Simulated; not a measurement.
# Ti5Si3: exchanged sites

The task, for Ti5Si3: exchange atoms between two sublattices and find what the disorder costs.

Program: an electronic-structure code. Level of theory: DFT PBE, scalar-relativistic, plane waves, PAW. These are calculated values, not measurements.

2 further runs of the same task are left out: 2 set aside as unsound or not needed.

### Step 1. The system as given

It takes space group P6_3/mcm (No. 193, hexagonal). Conventional cell: a = 7.470 Å, b = 7.470 Å, c = 5.130 Å, α = 90.00°, β = 90.00°, γ = 120.00°. Around Ti (site symmetry 32) lie 2 Ti at 2.57 Å and 6 Si at 2.64 Å. Ti (site symmetry m2m) is surrounded by 5 Si at 2.57 to 2.77 Å. Si (site symmetry m2m) has 9 Ti at 2.57 to 2.77 Å as nearest neighbours.

Coordinates:

```cif
data_structure
_symmetry_space_group_name_H-M 'P 1'
_symmetry_Int_Tables_number 1
_cell_length_a 7.4700
_cell_length_b 7.4700
_cell_length_c 5.1304
_cell_angle_alpha 90.000
_cell_angle_beta 90.000
_cell_angle_gamma 120.000
_cell_volume 247.93
loop_
_atom_site_label
_atom_site_type_symbol
_atom_site_fract_x
_atom_site_fract_y
_atom_site_fract_z
_atom_site_occupancy
Ti1 Ti 0.33333 0.66667 0.00000 1
Ti2 Ti 0.66667 0.33333 0.50000 1
Ti3 Ti 0.66667 0.33333 0.00000 1
Ti4 Ti 0.33333 0.66667 0.50000 1
Ti5 Ti 0.25037 0.00000 0.25000 1
Ti6 Ti 0.25037 0.25037 0.75000 1
Ti7 Ti 0.00000 0.25037 0.25000 1
Ti8 Ti 0.74963 0.00000 0.75000 1
Ti9 Ti 0.74963 0.74963 0.25000 1
Ti10 Ti 0.00000 0.74963 0.75000 1
Si1 Si 0.60819 0.00000 0.25000 1
Si2 Si 0.60819 0.60819 0.75000 1
Si3 Si 0.00000 0.60819 0.25000 1
Si4 Si 0.39181 0.00000 0.75000 1
Si5 Si 0.39181 0.39181 0.25000 1
Si6 Si 0.00000 0.39181 0.75000 1
```

It is the result of an earlier relaxation at this level (volume 15.50 Å³/atom; gap on the mesh: none (metal)).

Reference energy of this cell: -28823.9242 eV (16 atoms, 6×6×8 mesh, zero smearing).

### Step 2. Cell: Si and Ti exchanged on 1 pairs of sites drawn at random in a supercell of the crystal

In a supercell of the relaxed crystal with 16 atoms, 1 Si and as many Ti trade places (17 % of the Si sites); all atoms are shaken by 0.02 Å.

The cell holds 10 Ti, 6 Si: a = 7.470 Å, b = 7.470 Å, c = 5.130 Å, α = 90.00°, β = 90.00°, γ = 120.00°.

### Step 3. Relaxation without symmetry, coarse mesh

Cell and atoms move without symmetry, on a coarse mesh with loose thresholds.

input.yaml

```yaml
crystal:
  lattice:
    - [7.4700466336, 0.0, 0.0]
    - [-3.7350233168, 6.4692501522, 0.0]
    - [0.0, 0.0, 5.130373513]
  atoms:
    - { symbol: Ti, position: [0.3312405636, 0.6610607221, 0.0017330138] }
    - { symbol: Ti, position: [0.6693674396, 0.335640333, 0.4923590093] }
    - { symbol: Ti, position: [0.6669461432, 0.3299257522, 0.9984006868] }
    - { symbol: Ti, position: [0.3318136097, 0.6643716271, 0.5031146462] }
    - { symbol: Ti, position: [0.2471087248, 0.994784177, 0.2464084468] }
    - { symbol: Si, position: [0.2582752582, 0.2589022838, 0.7442932073] }
    - { symbol: Ti, position: [0.0025611289, 0.2490971054, 0.2545645749] }
    - { symbol: Ti, position: [0.749749497, 0.0007992102, 0.7442511862] }
    - { symbol: Ti, position: [0.7474486539, 0.7549915315, 0.2441178433] }
    - { symbol: Ti, position: [0.9969036545, 0.7507843361, 0.7508728798] }
    - { symbol: Si, position: [0.6120751249, 0.9993441513, 0.2466971045] }
    - { symbol: Si, position: [0.6050883085, 0.6041234176, 0.7433748762] }
    - { symbol: Si, position: [0.0049894643, 0.6093594615, 0.2467011543] }
    - { symbol: Si, position: [0.3944949716, 0.0046452752, 0.7519772568] }
    - { symbol: Ti, position: [0.3930558424, 0.3930280712, 0.2504299754] }
    - { symbol: Si, position: [0.0012025293, 0.394106736, 0.7542585087] }
  symmetry: { detect: false }
basis:
  ecutwfc: 420
kpoints:
  mp_grid: { grid: [2, 2, 3], shift: [0.5, 0.5, 0.0] }
hamiltonian:
  xc: pbe
scf:
  occupations: { method: gaussian, width: 0.1 }
  lower_state_search: "off"
output:
  forces: true
  stress: true
  eigenvalues: true
relax:
  adjacent_minimum: "off"
  f_tol: 0.04
  max_steps: 50
  cell: { stress_tol: 0.3 }
```

Launch:

```console
$ dft run input.yaml --threads 4 --pin off --max-ram 9216MiB --backend cpu --events-out ev --progress --plain --runs-dir out
```

What it wrote (excerpt; [...] marks lines left out):

```text
Warning: RAYON_NUM_THREADS=4 ignored (pool sized by the plan → 4); use --threads N
[...]
Pseudopotentials: kind: paw
Pseudopotential: Ti, paw, valence charge 12, recommended cutoff 420 eV (normal), Ti.paw
Pseudopotential: Si, paw, valence charge 4, recommended cutoff 420 eV (normal), Si.paw
Functional definition: PBE
[...]
Crystal: 16 atoms, lattice volume = 247.928 Å³
Basis set: ecut = 420 eV, 4841 PW (Γ), exchange–correlation on 100×100×72 points (8 copies of the dense FFT grid, shifted against one another)
Bands: 88, of which v1, the nominal top of the filled ones, is band 72 counted from 1 (71 counted from 0)
Symmetry: 1 space group operations
k-points: 6 of 12 (time reversal used)
[...]
relax step  17: F+E_penalty+E_count = -28820.27174111 eV  Δ(F+E_penalty+E_count) = -1.609e-1 eV  max|allowed force component| = 4.593e-1 eV/Å  Δτ_max = 0.1955 Å  P = -0.201 GPa  Ω = 251.855 Å³  energy of the carried Pulay correction = -5.819e-4 eV  (7 SCF iters, dr2 threshold 1.60e-6 eV, accepted)
relax step  18: F+E_penalty+E_count = -28820.40515456 eV  Δ(F+E_penalty+E_count) = -1.334e-1 eV  max|allowed force component| = 4.174e-1 eV/Å  Δτ_max = 0.1959 Å  P = +0.178 GPa  Ω = 251.343 Å³  energy of the carried Pulay correction = -5.067e-4 eV  (7 SCF iters, dr2 threshold 1.60e-6 eV, accepted)
relax step  19: F+E_penalty+E_count = -28820.51304769 eV  Δ(F+E_penalty+E_count) = -1.079e-1 eV  max|allowed force component| = 1.466e-1 eV/Å  Δτ_max = 0.1069 Å  P = +0.144 GPa  Ω = 251.391 Å³  energy of the carried Pulay correction = -5.137e-4 eV  (7 SCF iters, dr2 threshold 1.60e-6 eV, accepted)
```

### Step 4. The log goes on: Si and Ti exchanged on 1 pairs of sites drawn at random in a supercell of the crystal

The log, continued:

```text
relax step  20: F+E_penalty+E_count = -28820.51471892 eV  Δ(F+E_penalty+E_count) = -1.671e-3 eV  max|allowed force component| = 1.596e-1 eV/Å  Δτ_max = 0.0829 Å  P = -0.038 GPa  Ω = 251.632 Å³  energy of the carried Pulay correction = -5.491e-4 eV  (7 SCF iters, dr2 threshold 1.34e-6 eV, accepted)
relax step  21: F+E_penalty+E_count = -28820.51195307 eV  Δ(F+E_penalty+E_count) = +2.766e-3 eV  max|allowed force component| = 2.228e-1 eV/Å  Δτ_max = 0.0777 Å  P = -0.132 GPa  Ω = 252.159 Å³  energy of the carried Pulay correction = -6.267e-4 eV  (6 SCF iters, dr2 threshold 1.59e-6 eV, rejected (line search))
relax step  22: F+E_penalty+E_count = -28820.52889235 eV  Δ(F+E_penalty+E_count) = -1.417e-2 eV  max|allowed force component| = 3.919e-2 eV/Å  Δτ_max = 0.0388 Å  P = -0.058 GPa  Ω = 251.784 Å³  energy of the carried Pulay correction = -5.715e-4 eV  (8 SCF iters, accepted)
Basis set: ecut = 420 eV, 4935 PW (Γ), exchange–correlation on 108×108×72 points (8 copies of the dense FFT grid, shifted against one another)
Initial wavefunctions: pseudopotential atomic-orbital guess (no wavefunctions were taken with the density)
iter 1 solved again at ethr=1.29e-6 eV; its pass at ethr=3.10e-3 eV (dr2=1.86e-3 eV) is discarded
SCF iter   1: F=—  HF=-28820.529351 eV  |F-HF|=—  |Δ(HF+E_count)|=         —  Δρ=1.50e-4  dr2=1.25e-6  ethr=1.29e-6  ⟨swp⟩=3.0  Hψ=3268  notcnv=0
eigensolver tolerance schedule: the retry pair's looser diagonalisation over-reported the residual by 1484.35 of it (diagonalisation noise at 1.63 of the residual, at the tolerance the schedule requests for it); recorded, not acted on — ethr = c·dr2/N_el stays at c = 1.0e-1
preconditioner: auto → Kerker (q_TF=auto, 2.486 Å⁻¹)  [metal: Δε(μ)=0.063 eV  Ē_g=4.251 eV  σ=0.100 eV  W_gap=0.34  n_scr=58 (ndim 8)  ℏωp=18.7 eV  f_vac=0.000  D(μ)=12.05/eV (n_scr^D=118)]
SCF iter   2: F=—  HF=-28820.529435 eV  |F-HF|=—  |Δ(HF+E_count)|=   8.35e-5  Δρ=7.59e-5  dr2=3.23e-7  ethr=8.71e-10  ⟨swp⟩=3.0  Hψ=763  notcnv=0
iter 3 did not close the SCF: its close was put off for the readings that it lacked (scf_convergence_deferred on its scf_iter line)
SCF iter   3: F=-28820.529473 eV  HF=-28820.529473 eV  |F-HF|=1.79e-8  |Δ(HF+E_count)|=   3.77e-5  Δρ=2.29e-6  dr2=5.52e-9  ethr=2.24e-10  ⟨swp⟩=1.0  Hψ=528  notcnv=0
iter 4 did not close the SCF: its close was put off for the readings that it lacked (scf_convergence_deferred on its scf_iter line)
SCF iter   4: F=-28820.529473 eV  HF=-28820.529473 eV  |F-HF|=2.58e-10  |Δ(HF+E_count)|=   2.17e-8  Δρ=4.55e-7  dr2=5.21e-10  ethr=3.84e-12  ⟨swp⟩=2.7  Hψ=875  notcnv=0
iter 5 did not close the SCF: its close was put off for the readings that it lacked (scf_convergence_deferred on its scf_iter line)
SCF iter   5: F=-28820.529473 eV  HF=-28820.529473 eV  |F-HF|=4.00e-11  |Δ(HF+E_count)|=  7.28e-12  Δρ=1.30e-7  dr2=5.66e-11  ethr=1.00e-12  ⟨swp⟩=1.0  Hψ=528  notcnv=0
SCF iter   6: F=-28820.529473 eV  HF=-28820.529473 eV  |F-HF|=0.00e0  |Δ(HF+E_count)|=  1.09e-11  Δρ=4.45e-8  dr2=8.12e-12  ethr=1.00e-12  ⟨swp⟩=3.7  Hψ=1261  notcnv=0
SCF 23 converged in 6 iterations: F = -28820.529473 eV  dr2 = 8.12e-12
relax step  23: F+E_penalty+E_count = -28820.52947265 eV  Δ(F+E_penalty+E_count) = -5.803e-4 eV  max|allowed force component| = 3.921e-2 eV/Å  Δτ_max = 0.0000 Å  P = -0.057 GPa  Ω = 251.784 Å³  stress off target by 8.68e-2 GPa  SCF on the basis re-selected at this cell (its energy is not comparable with the rows above)  (6 SCF iters)
basis re-selected at this cell: Δ(F+E_penalty+E_count) = -5.803e-4 eV, ΔP = +0.001 GPa vs the last step (what re-selecting the basis moved, of the pressure what is left beyond the Pulay correction that the steps carried, after the strain that the cell walked since its last selection, with what the two solves' SCF thresholds leave and, on support functions, any second-order correction that the steps lacked; it is no measure of the basis error at this ecutwfc). The dense FFT grid was sized anew with the basis: this SCF ran on 54×54×36 points, the steps before it on 50×50×36, so part of this shift can come from that change (see relax.cell in the input reference). This SCF's stress stands 8.68e-2 GPa from its target on what of the cell is left free (relax.cell.stress_tol is 3.00e-1 GPa) and its largest allowed force component is 3.92e-2 eV/Å (relax.f_tol is 4.00e-2 eV/Å): within both
SCF converged after 6 iterations
Free energy (F): -28820.529473 eV
Harris-Foulkes:  -28820.529473 eV  (|F-HF|=0.00e0)
Internal energy: -28820.469235 eV  (E = F + TS)
E sigma→0 (E₀):  -28820.499354 eV
Entropy (-TS):   -0.060237 eV (-3.765 meV/atom)
Fermi energy:    12.576384 eV
--- Per-component energies (eV) ---
  E_band       = -1491.689949
  E_kinetic    = 2983.388777
  E_local      = -9343.680259  (includes V_loc(G=0)·N_el)
  E_nonlocal   = 234.948025
  E_hartree    = 3937.049748
  E_xc         = -1317.102813
  E_vxc        = -1515.284601  (∫ρ·V_xc dr)
  E_paw        = -13553.720718  (= ΣΔE_a)
  E_vpaw       = -1725.162514  (= ΣTr[D̂ρ^β])
  E_aug_tail   = 0.001265  (compensation charges beyond the density's cutoff)
  E_ewald      = -11761.353261
  E_smearing   = -0.060237  (= −TS)
  E_closure    = -0.000000  (closes the sum)
  Σ components = -28820.529473   (vs F -28820.529473, Δ=0.00e0)
--- Forces (eV/Å), atoms counted from 1 ---
  atom   1  Ti    -0.00646944     0.00734840     0.00760001
  atom   2  Ti     0.00441210    -0.00124837     0.00781575
  atom   3  Ti     0.01032818    -0.00155080    -0.00514636
  atom   4  Ti    -0.00468500     0.00671015     0.00307818
  atom   5  Ti    -0.00431548     0.00578996    -0.01033816
  atom   6  Si     0.00252280    -0.01184555     0.00153724
  atom   7  Ti    -0.00277371     0.02157263    -0.00081460
  atom   8  Ti     0.00695175     0.00552527     0.00167523
  atom   9  Ti     0.01250041     0.01561958     0.00382604
  atom  10  Ti     0.00567324     0.00645346     0.01872111
  atom  11  Si     0.00154745    -0.01566269     0.00226681
  atom  12  Si    -0.00789861    -0.01094986    -0.00439846
  atom  13  Si    -0.01211107    -0.01208372     0.00465397
  atom  14  Si    -0.00031126     0.01639071    -0.00622326
  atom  15  Ti    -0.01791717    -0.03920999    -0.01683801
  atom  16  Si     0.01254597     0.00714104    -0.00741628
  max |Σ_I F_I| component: 7.79e-7 eV/Å
--- Stress (GPa, compression-positive) ---
       -0.071124       0.000671      -0.025364
        0.000671      -0.060340      -0.013619
       -0.025364      -0.013619      -0.039891
  P = ⅓ Tr σ = -0.0571 GPa (-0.571 kbar)
--- Band table (eV; the first three rows and the last of 6) ---
  k-point 0: bands = ["-44.2135", "-44.1476", "-44.1435", "-44.1067", "-44.1045", "-43.9815", "-43.8075", "-43.8007", "-43.7688", "-43.7641", "-20.6416", "-20.6342", "-20.5565", "-20.5285", "-20.5099", "-20.5017", "-20.4907", "-20.4654", "-20.4513", "-20.4459", "-20.4275", "-20.4127", "-20.4048", "-20.3794", "-20.3771", "-20.3465", "-20.3444", "-20.2700", "-20.1924", "-20.1695", "-20.1277", "-20.1226", "-20.0776", "-20.0697", "-20.0390", "-20.0185", "-19.9174", "-19.8761", "-19.7737", "-19.7722", "2.8599", "3.3462", "4.1157", "5.0282", "5.5843", "6.2229", "8.3792", "8.5069", "8.7270", "8.8433", "9.1445", "9.1548", "9.4551", "9.8476", "9.8881", "10.1421", "10.3500", "10.3669", "10.5894", "10.7836", "11.0465", "11.2254", "11.2560", "11.4593", "11.4789", "11.6449", "11.7346", "11.9143", "11.9869", "12.1412", "12.2072", "12.4184", "12.4426", "12.8094", "12.9572", "13.0893", "13.3855", "13.4582", "13.6608", "13.7865", "13.8513", "13.9622", "14.1786", "14.3388", "14.3568", "14.4069", "14.4951", "14.6413"]
  k-point 1: bands = ["-44.2119", "-44.1490", "-44.1432", "-44.0980", "-44.0961", "-43.9826", "-43.8124", "-43.8047", "-43.7731", "-43.7688", "-20.5492", "-20.5414", "-20.5340", "-20.5240", "-20.5169", "-20.4787", "-20.4546", "-20.4525", "-20.4341", "-20.4332", "-20.4178", "-20.4170", "-20.3909", "-20.3774", "-20.3738", "-20.3488", "-20.3470", "-20.2643", "-20.2021", "-20.1783", "-20.1351", "-20.1298", "-20.0747", "-20.0670", "-20.0520", "-20.0236", "-19.9535", "-19.9452", "-19.8897", "-19.8628", "3.2621", "3.8102", "4.4004", "4.8675", "5.0902", "5.6006", "7.8497", "8.1024", "8.5544", "8.8283", "9.0540", "9.4595", "9.6811", "9.9994", "10.0537", "10.1787", "10.2015", "10.5198", "10.6911", "10.7553", "11.1034", "11.1685", "11.2542", "11.5073", "11.5324", "11.7932", "11.9420", "12.0891", "12.1079", "12.2853", "12.4086", "12.6075", "12.6753", "12.8772", "12.9749", "13.1827", "13.2077", "13.5015", "13.5025", "13.6705", "13.7866", "13.8249", "14.0064", "14.0991", "14.1630", "14.2269", "14.4511", "14.4689"]
  k-point 2: bands = ["-44.2119", "-44.1489", "-44.1433", "-44.0980", "-44.0961", "-43.9825", "-43.8117", "-43.8056", "-43.7738", "-43.7679", "-20.5598", "-20.5359", "-20.5199", "-20.5094", "-20.5038", "-20.4846", "-20.4692", "-20.4591", "-20.4475", "-20.4358", "-20.4167", "-20.4154", "-20.3935", "-20.3837", "-20.3828", "-20.3423", "-20.3406", "-20.2652", "-20.1988", "-20.1752", "-20.1375", "-20.1263", "-20.0760", "-20.0717", "-20.0329", "-20.0139", "-19.9643", "-19.9593", "-19.8930", "-19.8552", "3.2964", "3.7705", "4.3005", "4.9169", "5.1630", "5.6596", "7.8217", "7.9583", "8.4855", "8.7558", "9.0872", "9.6076", "9.7041", "9.8620", "9.9892", "10.2772", "10.3680", "10.5901", "10.7627", "10.8033", "11.0227", "11.0295", "11.2594", "11.5446", "11.6229", "11.7513", "12.0063", "12.0596", "12.1014", "12.3840", "12.4291", "12.6092", "12.7109", "12.8730", "12.9151", "12.9812", "13.1393", "13.4824", "13.5536", "13.6429", "13.7280", "13.9142", "13.9862", "14.0692", "14.2032", "14.2197", "14.2872", "14.5422"]
  k-point 5: bands = ["-44.2119", "-44.1490", "-44.1432", "-44.0980", "-44.0961", "-43.9825", "-43.8102", "-43.8074", "-43.7717", "-43.7697", "-20.5590", "-20.5396", "-20.5307", "-20.5172", "-20.5046", "-20.4837", "-20.4741", "-20.4541", "-20.4439", "-20.4304", "-20.4158", "-20.3987", "-20.3930", "-20.3849", "-20.3789", "-20.3454", "-20.3391", "-20.2661", "-20.1966", "-20.1728", "-20.1474", "-20.1202", "-20.0839", "-20.0699", "-20.0385", "-20.0184", "-19.9644", "-19.9458", "-19.8949", "-19.8575", "2.9926", "4.0625", "4.5904", "4.7509", "5.1035", "5.7586", "7.8080", "8.2009", "8.3367", "8.6928", "9.0011", "9.3277", "9.4831", "9.8988", "9.9928", "10.3584", "10.4773", "10.5207", "10.7129", "10.8780", "11.0181", "11.1716", "11.3286", "11.5709", "11.6172", "11.7500", "11.8908", "11.9460", "12.0504", "12.1788", "12.3668", "12.5447", "12.6837", "12.8274", "12.9414", "13.1130", "13.3159", "13.3693", "13.5914", "13.7154", "13.8483", "13.9896", "14.0782", "14.1182", "14.2383", "14.3175", "14.4018", "14.5202"]
--- Relaxed structure (22 steps of the walk, 20 accepted, 1 SCFs on fresh bases) ---
  F+E_penalty+E_count = -28820.52947265 eV   max|allowed force component| = 3.921e-2 eV/Å   (the final SCF, on the basis selected at the relaxed cell)
  cell:  # Å, volume = 251.7840 Å³
    - [7.512990159673525, -0.04647477629895717, 0.025655304677899456]
    - [-3.796743416747157, 6.479320683501963, 0.026675968664669838]
    - [0.01761987602532661, 0.03132794776773918, 5.191396005206838]
  atoms:
    - { symbol: Ti, position: [0.35639468192548046, 0.6347337983046176, -0.01722717835269582] }
    - { symbol: Ti, position: [0.6892911491115813, 0.3406956667068651, 0.4742595597465782] }
    - { symbol: Ti, position: [0.635402795734435, 0.3558717046451036, 0.9829848331309271] }
    - { symbol: Ti, position: [0.3409006147245571, 0.6885613997238513, 0.4742512440800512] }
    - { symbol: Ti, position: [0.2748169197553812, 0.9827637488086978, 0.24810116258897824] }
    - { symbol: Si, position: [0.14871187879549813, 0.14850344964403367, 0.9328215130987969] }
    - { symbol: Ti, position: [-0.016998589964162578, 0.27392066799096065, 0.2482471843518321] }
    - { symbol: Ti, position: [0.7749512058155582, 0.019779153784980123, 0.7049870159349165] }
    - { symbol: Ti, position: [0.7985627921295116, 0.7980968732932818, 0.1870129448575975] }
    - { symbol: Ti, position: [1.020295849686126, 0.7748689924857676, 0.704120866931466] }
    - { symbol: Si, position: [0.6165202142352545, 1.0053407311856375, 0.19098375048355334] }
    - { symbol: Si, position: [0.635656277370203, 0.6351539578376317, 0.6749183426760654] }
    - { symbol: Si, position: [0.005987061992155947, 0.6161776386121508, 0.19043910237972989] }
    - { symbol: Si, position: [0.40844646080260705, 0.013802512421084176, 0.7420199794124495] }
    - { symbol: Ti, position: [0.3091252675919112, 0.3086905911926115, 0.493444151100127] }
    - { symbol: Si, position: [0.01425633469390299, 0.4080033045627264, 0.7421898978796279] }
```

Run time: 2.2 min. Hardware: 4 threads of Intel Xeon Platinum 8259CL at 2.50GHz (Skylake/Cascade Lake), shared host; peak memory 0.84 GiB.

Relaxation path:

```
step  energy from step 1 (eV/cell)  largest force component (eV/Å)  pressure (GPa)  volume (Å³)
   1                        0.0000                          0.8845            1.74       247.93
   2                       -0.2768                          0.3279            0.04       249.50
   3                       -0.3494                          0.1431            0.14       248.62
   4                       -0.3752                          0.0937           -0.02       249.07
   5                       -0.4346                          0.1774            0.29       249.03
   6                       -0.4735                          0.3285            0.69       248.95
   7                       -0.5822                          0.1908            0.01       249.48
  8x                       -0.5710                          0.1635            0.07       249.19
   9                       -0.6103                          0.0573           -0.05       249.53
  10                       -0.6190                          0.1710            0.09       249.71
  11                       -0.6590                          0.2722            0.34       249.55
  12                       -0.6843                          0.3990            0.43       249.91
  13                       -0.7880                          0.3819           -0.22       251.39
  14                       -0.8907                          0.3946            0.11       251.10
  15                       -1.0060                          0.2336            0.13       250.54
  16                       -1.0832                          0.2664           -0.25       251.83
  17                       -1.2440                          0.4593           -0.20       251.85
  18                       -1.3775                          0.4174            0.18       251.34
  19                       -1.4853                          0.1466            0.14       251.39
  20                       -1.4870                          0.1596           -0.04       251.63
 21x                       -1.4843                          0.2228           -0.13       252.16
  22                       -1.5012                          0.0392           -0.06       251.78
  23                       -1.5018                          0.0392           -0.06       251.78
```

Step 1 is the start. Step 23 repeats the geometry before on a plane-wave basis chosen anew for that cell, so the energy can jump there without any move; the table keeps such jumps. 2 steps were tried and not accepted (marked x).

| input's cell | before | after | change |
| --- | --- | --- | --- |
| a (Å) | 7.470 | 7.513 | +0.6 % |
| b (Å) | 7.470 | 7.510 | +0.5 % |
| c (Å) | 5.130 | 5.192 | +1.2 % |
| α (°) | 90.00 | 89.60 | -0.40° |
| β (°) | 90.00 | 89.61 | -0.39° |
| γ (°) | 120.00 | 120.72 | +0.72° |
| volume (Å³/atom) | 15.50 | 15.74 | +1.6 % |

Largest move: Ti15, 1.40 Å, apart from the change of the cell.

[end of part 1 of 3]
